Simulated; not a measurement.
# Li2S: single points about a listed cell, part 2 of 2

How do energy, forces, pressure and gap of Li2S change under random distortions, further strains and shifts, distortions that keep the symmetry, other functionals? Each case is one self-consistent run.

DFT PBE, scalar-relativistic, plane waves, PAW.

**9. Another functional, on a distorted cell: PBEsol**

Against the listed cell: strain xx, yy, zz, yz, xz, xy = -2.6, -2.6, -2.6, +0.0, +0.0, +0.0 %.

input.yaml reads:

```yaml
crystal:
  lattice:
    - [0.0, 2.78116592, 2.78116592]
    - [2.78116592, 0.0, 2.78116592]
    - [2.78116592, 2.78116592, 0.0]
  atoms:
    - { symbol: Li, position: [0.25, 0.25, 0.25] }
    - { symbol: Li, position: [0.75, 0.75, 0.75] }
    - { symbol: S, position: [0.0, 0.0, 0.0] }
basis:
  ecutwfc: 420
kpoints:
  mp_grid: { grid: [8, 8, 8] }
hamiltonian:
  xc: pbesol
scf:
  occupations: { method: gaussian, width: 0.02 }
output:
  forces: true
  stress: true
  eigenvalues: true
  populations: true
```

Run with:

```bash
> dft run input.yaml --threads 1 --pin off --max-ram 1331MiB --backend cpu --events-out ev --progress --plain --runs-dir out
```

The program printed (excerpt; [...] marks lines left out):

```text
Warning: RAYON_NUM_THREADS=1 ignored (pool sized by the plan → 1); use --threads N
[...]
Pseudopotentials: kind: paw
Pseudopotential: Li, paw, valence charge 3, recommended cutoff 420 eV (normal), Li.paw
Pseudopotential: S, paw, valence charge 6, recommended cutoff 420 eV (normal), S.paw
Functional definition: PBEsol
[...]
Crystal: 3 atoms, lattice volume = 43.024 Å³
Basis set: ecut = 420 eV, 869 PW (Γ), exchange–correlation on 54×54×54 points (8 copies of the dense FFT grid, shifted against one another)
Bands: 10, of which v1, the nominal top of the filled ones, is band 6 counted from 1 (5 counted from 0)
Symmetry: 48 space group operations
Space group: Fm-3m (ITA 225), of the structure as read, at distance tolerance 3.5e-5 Å
k-points: 29 of 512
[...]
SCF iter   1: F=—  HF=-1294.950146 eV  |F-HF|=—  |Δ(HF+E_count)|=         —  Δρ=3.32e-3  dr2=6.67e-3  ethr=1.77e-3  ⟨swp⟩=5.1  Hψ=1830  notcnv=0
[...]
SCF iter   6: F=-1294.946313 eV  HF=-1294.946313 eV  |F-HF|=8.69e-11  |Δ(HF+E_count)|=   5.69e-9  Δρ=6.09e-7  dr2=1.68e-10  ethr=1.39e-10  ⟨swp⟩=1.9  Hψ=930  notcnv=0
[...]
SCF converged after 6 iterations
Free energy (F): -1294.946313 eV
[...]
E sigma→0 (E₀):  -1294.946313 eV
Fermi energy:    4.392037 eV
[...]
--- Forces (eV/Å), atoms counted from 1 ---
  atom   1  Li    -0.00000000     0.00000000     0.00000000
  atom   2  Li    -0.00000000     0.00000000     0.00000000
  atom   3  S     -0.00000000     0.00000000    -0.00000000
[...]
--- Stress (GPa, compression-positive) ---
        2.294812      -0.000000       0.000000
       -0.000000       2.294812      -0.000000
       -0.000000      -0.000000       2.294812
  P = ⅓ Tr σ = 2.2948 GPa (22.948 kbar)
--- Band table (eV; the first three rows and the last of 29) ---
  k-point 0: bands = ["-40.5829", "-40.5227", "-8.4079", "2.8111", "2.8111", "2.8111", "7.2838", "8.9601", "8.9601", "8.9601"]
[...]
--- Löwdin populations: 3 sites ---
  site symbol       q [e]
     0     Li      2.3573
     1     Li      2.3573
     2      S      7.1330
  spilling = 0.012697 (of n_electrons = 12.000000)
```

It took 2.8 s on 1 thread of an x86-64 CPU, shared host; peak memory 0.31 GiB.

Per atom:

```tsv
atom	Löwdin electrons
Li1	2.36
Li2	2.36
S3	7.13
```

The Löwdin counts miss 0.15 of the 12 electrons, which the atomic orbitals do not span, so they are no charges.

**10. Functional and cell changed: PBEsol**

What differs from the listed cell: strain xx, yy, zz, yz, xz, xy = +1.6, +1.6, +1.6, +0.0, +0.0, +0.0 %.

Edit input.yaml of step 9 so:

```diff
@@ -2,5 +2,5 @@
   lattice:
-    - [0.0, 2.78116592, 2.78116592]
-    - [2.78116592, 0.0, 2.78116592]
-    - [2.78116592, 2.78116592, 0.0]
+    - [0.0, 2.89869364, 2.89869364]
+    - [2.89869364, 0.0, 2.89869364]
+    - [2.89869364, 2.89869364, 0.0]
   atoms:
```

Run with:

```bash
> dft run input.yaml --threads 1 --pin off --max-ram 1331MiB --backend cpu --events-out ev --progress --plain --runs-dir out
```

The program printed (excerpt; [...] marks lines left out):

```text
Warning: RAYON_NUM_THREADS=1 ignored (pool sized by the plan → 1); use --threads N
[...]
[... 4 set-up lines as earlier in the session ...]
[...]
Crystal: 3 atoms, lattice volume = 48.712 Å³
Basis set: ecut = 420 eV, 941 PW (Γ), exchange–correlation on 60×60×60 points (8 copies of the dense FFT grid, shifted against one another)
Bands: 10, of which v1, the nominal top of the filled ones, is band 6 counted from 1 (5 counted from 0)
[... 2 set-up lines as earlier in the session ...]
k-points: 29 of 512
[...]
SCF iter   1: F=—  HF=-1294.933342 eV  |F-HF|=—  |Δ(HF+E_count)|=         —  Δρ=2.98e-3  dr2=6.63e-3  ethr=1.77e-3  ⟨swp⟩=5.3  Hψ=1799  notcnv=0
[...]
SCF iter   6: F=-1294.929787 eV  HF=-1294.929787 eV  |F-HF|=1.14e-10  |Δ(HF+E_count)|=   2.67e-8  Δρ=5.13e-7  dr2=9.95e-11  ethr=6.98e-10  ⟨swp⟩=2.5  Hψ=984  notcnv=0
[...]
SCF converged after 6 iterations
Free energy (F): -1294.929787 eV
[...]
E sigma→0 (E₀):  -1294.929787 eV
Fermi energy:    3.556980 eV
[...]
--- Forces (eV/Å), atoms counted from 1 ---
  atom   1  Li     0.00000000    -0.00000000     0.00000000
  atom   2  Li    -0.00000000    -0.00000000     0.00000000
  atom   3  S     -0.00000000    -0.00000000    -0.00000000
[...]
--- Stress (GPa, compression-positive) ---
       -2.718239       0.000000       0.000000
       -0.000000      -2.718239       0.000000
       -0.000000       0.000000      -2.718239
  P = ⅓ Tr σ = -2.7182 GPa (-27.182 kbar)
--- Band table (eV; the first three rows and the last of 29) ---
  k-point 0: bands = ["-41.6869", "-41.6498", "-8.9547", "1.9311", "1.9311", "1.9311", "5.7761", "8.0392", "8.0392", "8.0392"]
[...]
--- Löwdin populations: 3 sites ---
  site symbol       q [e]
     0     Li      2.3645
     1     Li      2.3645
     2      S      7.1219
  spilling = 0.012426 (of n_electrons = 12.000000)
```

Run time: 2.8 s. Hardware: 1 thread of an x86-64 CPU, shared host; peak memory 0.32 GiB.

Site by site:

```tsv
atom	Löwdin electrons
Li1	2.36
Li2	2.36
S3	7.12
```

**11. All points side by side**

The summary covers parts 1 to 2.

```
step                                             case  energy (meV/atom)  pressure (GPa)  largest force (eV/Å)  gap on the mesh (eV)
   2             a distortion that keeps the symmetry               +0.0            -3.6                  0.00                  3.44
   3           random moves and strain, cell strained              -11.8            -0.2                  0.16                  3.28
   4                  a change within the space group              -20.6             1.1                  0.00                  3.38
   5  another functional, on a distorted cell: r2SCAN                n/a            -2.9                  0.00                  3.91
   6                       a change within a subgroup             +199.8            10.9                  1.03                  3.60
   7                   a distortion of lower symmetry              +25.6             6.0                  0.00                  2.83
   8             a distortion that keeps the symmetry               -8.5            -2.9                  0.00                  3.43
   9  another functional, on a distorted cell: PBEsol                n/a             2.3                  0.00                  3.16
  10              functional and cell changed: PBEsol                n/a            -2.7                  0.00                  3.25
```

Energies are counted from step 2, with the smearing taken to zero. Other atoms or functionals have another zero of energy (n/a). 

**Reading.** Among the distorted cells of the listed formula and level the largest force, 1.03 eV/Å, comes in step 6, shared by 2 atoms. Among the distorted cells of the listed formula and level the gap runs from 2.83 eV to 3.60 eV.

The gaps are Kohn-Sham values of a semilocal functional, not quasiparticle or optical gaps. Such gaps usually fall short of the measured ones.
